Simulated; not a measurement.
# C3H10BN: one molecule under many settings, part 2 of 2

Gaussian basis; the settings change from run to run. Earlier steps stand in the parts before.

### Step 7. HSE06/def2-mTZVPP

Options: multiplicity 3.

in.yaml reads:

```yaml
crystal:
  periodic: [false, false, false]
  atoms:
    - {symbol: B, position_ang: [0.042819, -0.216513, 1.634720]}
    - {symbol: N, position_ang: [0.324847, -0.401819, 0.290684]}
    - {symbol: C, position_ang: [1.258705, -1.409044, -0.165291]}
    - {symbol: C, position_ang: [-0.241112, 0.342989, -0.823162]}
    - {symbol: C, position_ang: [-1.224090, 1.427390, -0.453113]}
    - {symbol: H, position_ang: [-0.730996, 0.619999, 1.989927]}
    - {symbol: H, position_ang: [0.599854, -0.920353, 2.428166]}
    - {symbol: H, position_ang: [2.086154, -0.951255, -0.719853]}
    - {symbol: H, position_ang: [1.664220, -1.950809, 0.686808]}
    - {symbol: H, position_ang: [0.766108, -2.122532, -0.836173]}
    - {symbol: H, position_ang: [-0.724615, -0.373738, -1.501138]}
    - {symbol: H, position_ang: [0.588299, 0.780823, -1.395365]}
    - {symbol: H, position_ang: [-1.575637, 1.914444, -1.365326]}
    - {symbol: H, position_ang: [-0.766427, 2.185544, 0.184337]}
    - {symbol: H, position_ang: [-2.090027, 1.024172, 0.074180]}
basis:
  gaussian: {orbitals: def2-mTZVPP}
magnetization: {spin_polarized: true, initial_magnetization: 2}
hamiltonian: {xc: {name: HSE06}}
output: {forces: true}
```

The run is started by

```bash
dft run in.yaml --threads 4 --pin off --events-out ev --progress --plain --max-ram 10444MiB
```

Log:

```text
Functional definition: HSE06
  name "HSE06"
  cite "Heyd, Scuseria & Ernzerhof, J. Chem. Phys. 118, 8207 (2003) doi:10.1063/1.1564060"
  cite "Krukau, Vydrov, Izmaylov & Scuseria, J. Chem. Phys. 125, 224106 (2006) doi:10.1063/1.2404663"
  cite "Heyd & Scuseria, J. Chem. Phys. 120, 7274 (2004) doi:10.1063/1.1668634"
  cite "Ernzerhof & Perdew, J. Chem. Phys. 109, 3313 (1998) doi:10.1063/1.476928"
  cite "Perdew, Burke & Ernzerhof, Phys. Rev. Lett. 77, 3865 (1996) doi:10.1103/PhysRevLett.77.3865"
  parent pbe
  parameter a = 0.25
  parameter omega = 0.11/bohr
  # The whole range is PBE's own exchange, as in plane waves. The composition of these papers is wPBEh.
  exchange = pbe_x - a*pbe_x_sr(omega) + a*exact_x_sr(omega)
  correlation = pbe_c
1400 factors; integrals over basis functions are off by at most 1.1e-3 eV
113 factors; integrals over basis functions are off by at most 3.3e-7 eV
mean field evaluation 1: about -5420.8634 eV, gradient 4.3e1 eV
mean field evaluation 2: about -5414.7572 eV, gradient 5.4e1 eV
mean field evaluation 4: about -5430.4002 eV, gradient 3.9e0 eV
mean field evaluation 8: about -5430.4874 eV, gradient 3.0e-1 eV
mean field evaluation 16: about -5430.4880 eV, gradient 2.4e-4 eV
mean field -5430.48802851 eV, -199.5667541309 hartree, gradient 5.5e-5 eV, S^2 2.008829; 2 other end points of the search recorded, 0 dependent functions left out
the calculation of the forces begins
reference -5430.48807737 eV, -199.5667559264 hartree; 21, 19 occupied and 129, 131 virtual orbitals, 1400 factors
Total energy: -5430.48807737 eV, -199.5667559264 hartree
Atom 0 at     0.042819    -0.216513     1.634720 Å, force    -1.511459     0.961168     7.458877 eV/Å
Atom 1 at     0.324847    -0.401819     0.290684 Å, force     1.825133    -1.252744    -8.140928 eV/Å
Atom 2 at     1.258705    -1.409044    -0.165291 Å, force    -0.107773     0.060610     0.577786 eV/Å
Atom 3 at    -0.241112     0.342989    -0.823162 Å, force    -0.240533     0.240469     0.527964 eV/Å
Atom 4 at    -1.224090     1.427390    -0.453113 Å, force    -0.146482     0.155362     0.124027 eV/Å
Atom 5 at    -0.730996     0.619999     1.989927 Å, force     0.055951    -0.046802    -0.179320 eV/Å
Atom 6 at     0.599854    -0.920353     2.428166 Å, force     0.036881    -0.019746    -0.197042 eV/Å
Atom 7 at     2.086154    -0.951255    -0.719853 Å, force    -0.056657     0.157790    -0.059783 eV/Å
Atom 8 at     1.664220    -1.950809     0.686808 Å, force    -0.078043     0.081337     0.074688 eV/Å
Atom 9 at     0.766108    -2.122532    -0.836173 Å, force    -0.143470     0.081004    -0.069134 eV/Å
Atom 10 at    -0.724615    -0.373738    -1.501138 Å, force     0.085651    -0.212715    -0.020688 eV/Å
Atom 11 at     0.588299     0.780823    -1.395365 Å, force     0.194829    -0.114843    -0.015002 eV/Å
Atom 12 at    -1.575637     1.914444    -1.365326 Å, force     0.030463    -0.027293    -0.071998 eV/Å
Atom 13 at    -0.766427     2.185544     0.184337 Å, force     0.004117    -0.051507    -0.007047 eV/Å
Atom 14 at    -2.090027     1.024172     0.074180 Å, force     0.051391    -0.012089    -0.002400 eV/Å
Dipole moment:     0.227696    -0.123089    -1.338127 e Å
```

Wall time 4 s (4 threads of Arm Neoverse V2, shared host).

Largest force 8.437 eV/Å, dipole 6.55 D, ⟨S²⟩ 2.009.

### Step 8. B97/pcseg-2

Set apart from the defaults: high accuracy, the search for lower states set to full.

in.yaml: that of step 7 with these lines changed.

```diff
@@ -19,5 +19,6 @@
 basis:
-  gaussian: {orbitals: def2-mTZVPP}
-magnetization: {spin_polarized: true, initial_magnetization: 2}
-hamiltonian: {xc: {name: HSE06}}
+  gaussian: {orbitals: pcseg-2}
+hamiltonian: {xc: {name: B97}}
+accuracy: high
+scf: {lower_state_search: full}
 output: {forces: true}
```

Launched as before.

Log, shortened:

```text
Functional definition: B97
  name "B97"
  cite "Becke, J. Chem. Phys. 107, 8554 (1997) doi:10.1063/1.475007"
[...]
      + integral(e_c_pw_opposite_spin*poly(b97_u_opposite, cos0, cos1, cos2))
5478 factors; integrals over basis functions are off by at most 2.1e-8 eV
[...]
mean field -5441.44901028 eV, -199.9695627813 hartree, gradient 3.2e-8 eV, S^2 0.000000; 0 other end points of the search recorded, 0 dependent functions left out
[...]
reference -5441.44901358 eV, -199.9695629025 hartree; 20, 20 occupied and 270, 270 virtual orbitals, 5478 factors
Total energy: -5441.44901358 eV, -199.9695629025 hartree
Atom 0 at     0.042819    -0.216513     1.634720 Å, force    -0.043998     0.028287     0.285728 eV/Å
Atom 1 at     0.324847    -0.401819     0.290684 Å, force    -0.028410     0.015231     0.140881 eV/Å
[...]
Atom 5 at    -0.730996     0.619999     1.989927 Å, force     0.041888    -0.050575     0.019516 eV/Å
Atom 6 at     0.599854    -0.920353     2.428166 Å, force    -0.029903     0.031971    -0.007077 eV/Å
Atom 7 at     2.086154    -0.951255    -0.719853 Å, force     0.021371    -0.007734    -0.008064 eV/Å
Atom 8 at     1.664220    -1.950809     0.686808 Å, force     0.016571    -0.017192    -0.012070 eV/Å
Atom 9 at     0.766108    -2.122532    -0.836173 Å, force     0.005960    -0.021553    -0.009257 eV/Å
Atom 10 at    -0.724615    -0.373738    -1.501138 Å, force    -0.008362    -0.001916    -0.019693 eV/Å
Atom 11 at     0.588299     0.780823    -1.395365 Å, force     0.004538     0.010756    -0.017969 eV/Å
Atom 12 at    -1.575637     1.914444    -1.365326 Å, force    -0.014224     0.017064    -0.012258 eV/Å
Atom 13 at    -0.766427     2.185544     0.184337 Å, force    -0.009747     0.021847    -0.003266 eV/Å
Atom 14 at    -2.090027     1.024172     0.074180 Å, force    -0.019949     0.012150    -0.003907 eV/Å
Dipole moment:     0.058832    -0.026273    -0.411586 e Å
```

Run time: 40 s. Hardware: 4 threads of Arm Neoverse V2, shared host; peak memory 3 GiB.

Largest force 0.354 eV/Å, dipole 2.00 D.

### Step 9. B3LYP5/ANO-RCC-VTZP

Options: charge -1, multiplicity 2.

in.yaml: that of step 8 with these lines changed.

```diff
@@ -19,6 +19,6 @@
 basis:
-  gaussian: {orbitals: pcseg-2}
-hamiltonian: {xc: {name: B97}}
-accuracy: high
-scf: {lower_state_search: full}
+  gaussian: {orbitals: ANO-RCC-VTZP}
+total_charge: -1
+magnetization: {spin_polarized: true, initial_magnetization: 1}
+hamiltonian: {xc: {name: B3LYP5}}
 output: {forces: true}
```

The command is unchanged.

Log, shortened:

```text
Functional definition: B3LYP5
  name "B3LYP5"
  cite "Stephens, Devlin, Chabalowski & Frisch, J. Phys. Chem. 98, 11623 (1994) doi:10.1021/j100096a001"
  cite "Becke, Phys. Rev. A 38, 3098 (1988) doi:10.1103/PhysRevA.38.3098"
  cite "Lee, Yang & Parr, Phys. Rev. B 37, 785 (1988) doi:10.1103/PhysRevB.37.785"
  cite "Vosko, Wilk & Nusair, Can. J. Phys. 58, 1200 (1980) doi:10.1139/p80-159"
[...]
1732 factors; their error is unknown
[...]
mean field -5441.29798536 eV, -199.9640127179 hartree, gradient 1.6e-5 eV, S^2 0.750074; 10 other end points of the search recorded, 0 dependent functions left out
[...]
reference -5441.29823135 eV, -199.9640217578 hartree; 21, 20 occupied and 269, 270 virtual orbitals, 1732 factors
Total energy: -5441.29823135 eV, -199.9640217578 hartree
Relativity: scalar
Atom 0 at     0.042819    -0.216513     1.634720 Å, force     0.005375     0.003214    -0.068299 eV/Å
[...]
Atom 5 at    -0.730996     0.619999     1.989927 Å, force     0.072098    -0.086850     0.048126 eV/Å
Atom 6 at     0.599854    -0.920353     2.428166 Å, force    -0.049098     0.051705     0.019842 eV/Å
Atom 7 at     2.086154    -0.951255    -0.719853 Å, force     0.023846    -0.032013    -0.034793 eV/Å
Atom 8 at     1.664220    -1.950809     0.686808 Å, force     0.024339    -0.021975    -0.056995 eV/Å
Atom 9 at     0.766108    -2.122532    -0.836173 Å, force     0.031939    -0.025232    -0.034043 eV/Å
Atom 10 at    -0.724615    -0.373738    -1.501138 Å, force     0.045473     0.045475     0.001363 eV/Å
Atom 11 at     0.588299     0.780823    -1.395365 Å, force    -0.052538    -0.039601    -0.005084 eV/Å
Atom 12 at    -1.575637     1.914444    -1.365326 Å, force    -0.003833     0.004063    -0.002349 eV/Å
Atom 13 at    -0.766427     2.185544     0.184337 Å, force    -0.013687     0.036262    -0.037011 eV/Å
Atom 14 at    -2.090027     1.024172     0.074180 Å, force    -0.030678     0.020875    -0.038496 eV/Å
Dipole moment:    -0.066198     0.006373     0.792254 e Å
```

Wall time 38 s (4 threads of Arm Neoverse V2, shared host); peak memory 1.8 GiB.

Largest force 0.595 eV/Å, ⟨S²⟩ 0.750.

### Step 10. revPBE0/aug-cc-pVDZ

Options: D3(BJ) dispersion.

in.yaml: that of step 9 with these lines changed.

```diff
@@ -19,6 +19,3 @@
 basis:
-  gaussian: {orbitals: ANO-RCC-VTZP}
-total_charge: -1
-magnetization: {spin_polarized: true, initial_magnetization: 1}
-hamiltonian: {xc: {name: B3LYP5}}
-output: {forces: true}
+  gaussian: {orbitals: aug-cc-pVDZ}
+hamiltonian: {xc: {name: revPBE0}, dispersion: d3bj}
```

Same command.

Log:

```text
Functional definition: revPBE0
  name "revPBE0"
  cite "Zhang & Yang, Phys. Rev. Lett. 80, 890 (1998) doi:10.1103/PhysRevLett.80.890"
  cite "Adamo & Barone, J. Chem. Phys. 110, 6158 (1999) doi:10.1063/1.478522"
  cite "Perdew, Burke & Ernzerhof, Phys. Rev. Lett. 77, 3865 (1996) doi:10.1103/PhysRevLett.77.3865"
  parameter a = 0.25
  parameter kappa = 1.245
  parameter beta = 0.06672455060314922
  exchange = (1 - a)*pbe_x(kappa = kappa, mu = beta*pi^2/3) + a*exact_x
  correlation = pbe_c(beta = beta)
1781 factors; their error is unknown
mean field evaluation 1: about -5428.2206 eV, gradient 6.7e1 eV
mean field evaluation 2: about -5417.4420 eV, gradient 9.4e1 eV
mean field evaluation 4: about -5439.4073 eV, gradient 4.6e0 eV
mean field evaluation 8: about -5439.4557 eV, gradient 4.9e-2 eV
mean field evaluation 16: about -5439.4415 eV, gradient 3.6e-5 eV
mean field -5439.44151633 eV, -199.8957887393 hartree, gradient 3.6e-5 eV, S^2 0.000000; 0 other end points of the search recorded, 0 dependent functions left out
reference -5439.44159757 eV, -199.8957917247 hartree; 20, 20 occupied and 185, 185 virtual orbitals, 1781 factors
Total energy: -5440.08794854 eV, -199.9195446847 hartree
```

It took 2.5 s on 4 threads of Arm Neoverse V2, shared host.

### Step 11. All runs side by side

```
                 level  charge  multiplicity  geometry  functions  energy (eV)   time
rPW86-PBE/x2c-TZVPPall       0             1   relaxed        295    -5458.492   31 s
       wB97X-V/cc-pVTZ       0             1   relaxed        290    -5441.548    7 s
   r2SCAN50/def2-TZVPP       0             1    scaled        295    -5426.092   25 s
        B3LYP/def2-SVP       0             1    shaken        120    -5435.671  1.4 s
     B2GP-PLYP/cc-pVDZ       0             3   relaxed        120    -5427.907    6 s
     HSE06/def2-mTZVPP       0             3   relaxed        150    -5430.488    4 s
           B97/pcseg-2       0             1   relaxed        290    -5441.449   40 s
   B3LYP5/ANO-RCC-VTZP      -1             2   relaxed        290    -5441.298   38 s
   revPBE0/aug-cc-pVDZ       0             1   relaxed        205    -5440.088  2.5 s
```

### Step 12. What came out

The summary covers parts 1 to 2.

| quantity | value |
| --- | --- |
| runs | 9 |
| quickest | B3LYP/def2-SVP, 1.4 s |
| slowest | B97/pcseg-2, 40 s |
| spread of total energies, same state and geometry | 18.4 eV |
| dipole, same state and geometry | 2.00 to 2.08 D |

**Reading.** Run time spans a factor of 28, from B3LYP/def2-SVP to B97/pcseg-2. The jobs differ in tasks and options as well as level. Total energies at one charge and spin differ by 18 eV between levels, so only differences within one level mean anything. At the PBE0-D4/def2-TZVP geometry and in the same state, the sound runs without point charges leave forces up to 0.46 eV/Å (rPW86-PBE/x2c-TZVPPall), against 7.6 eV/Å where the atoms were moved.
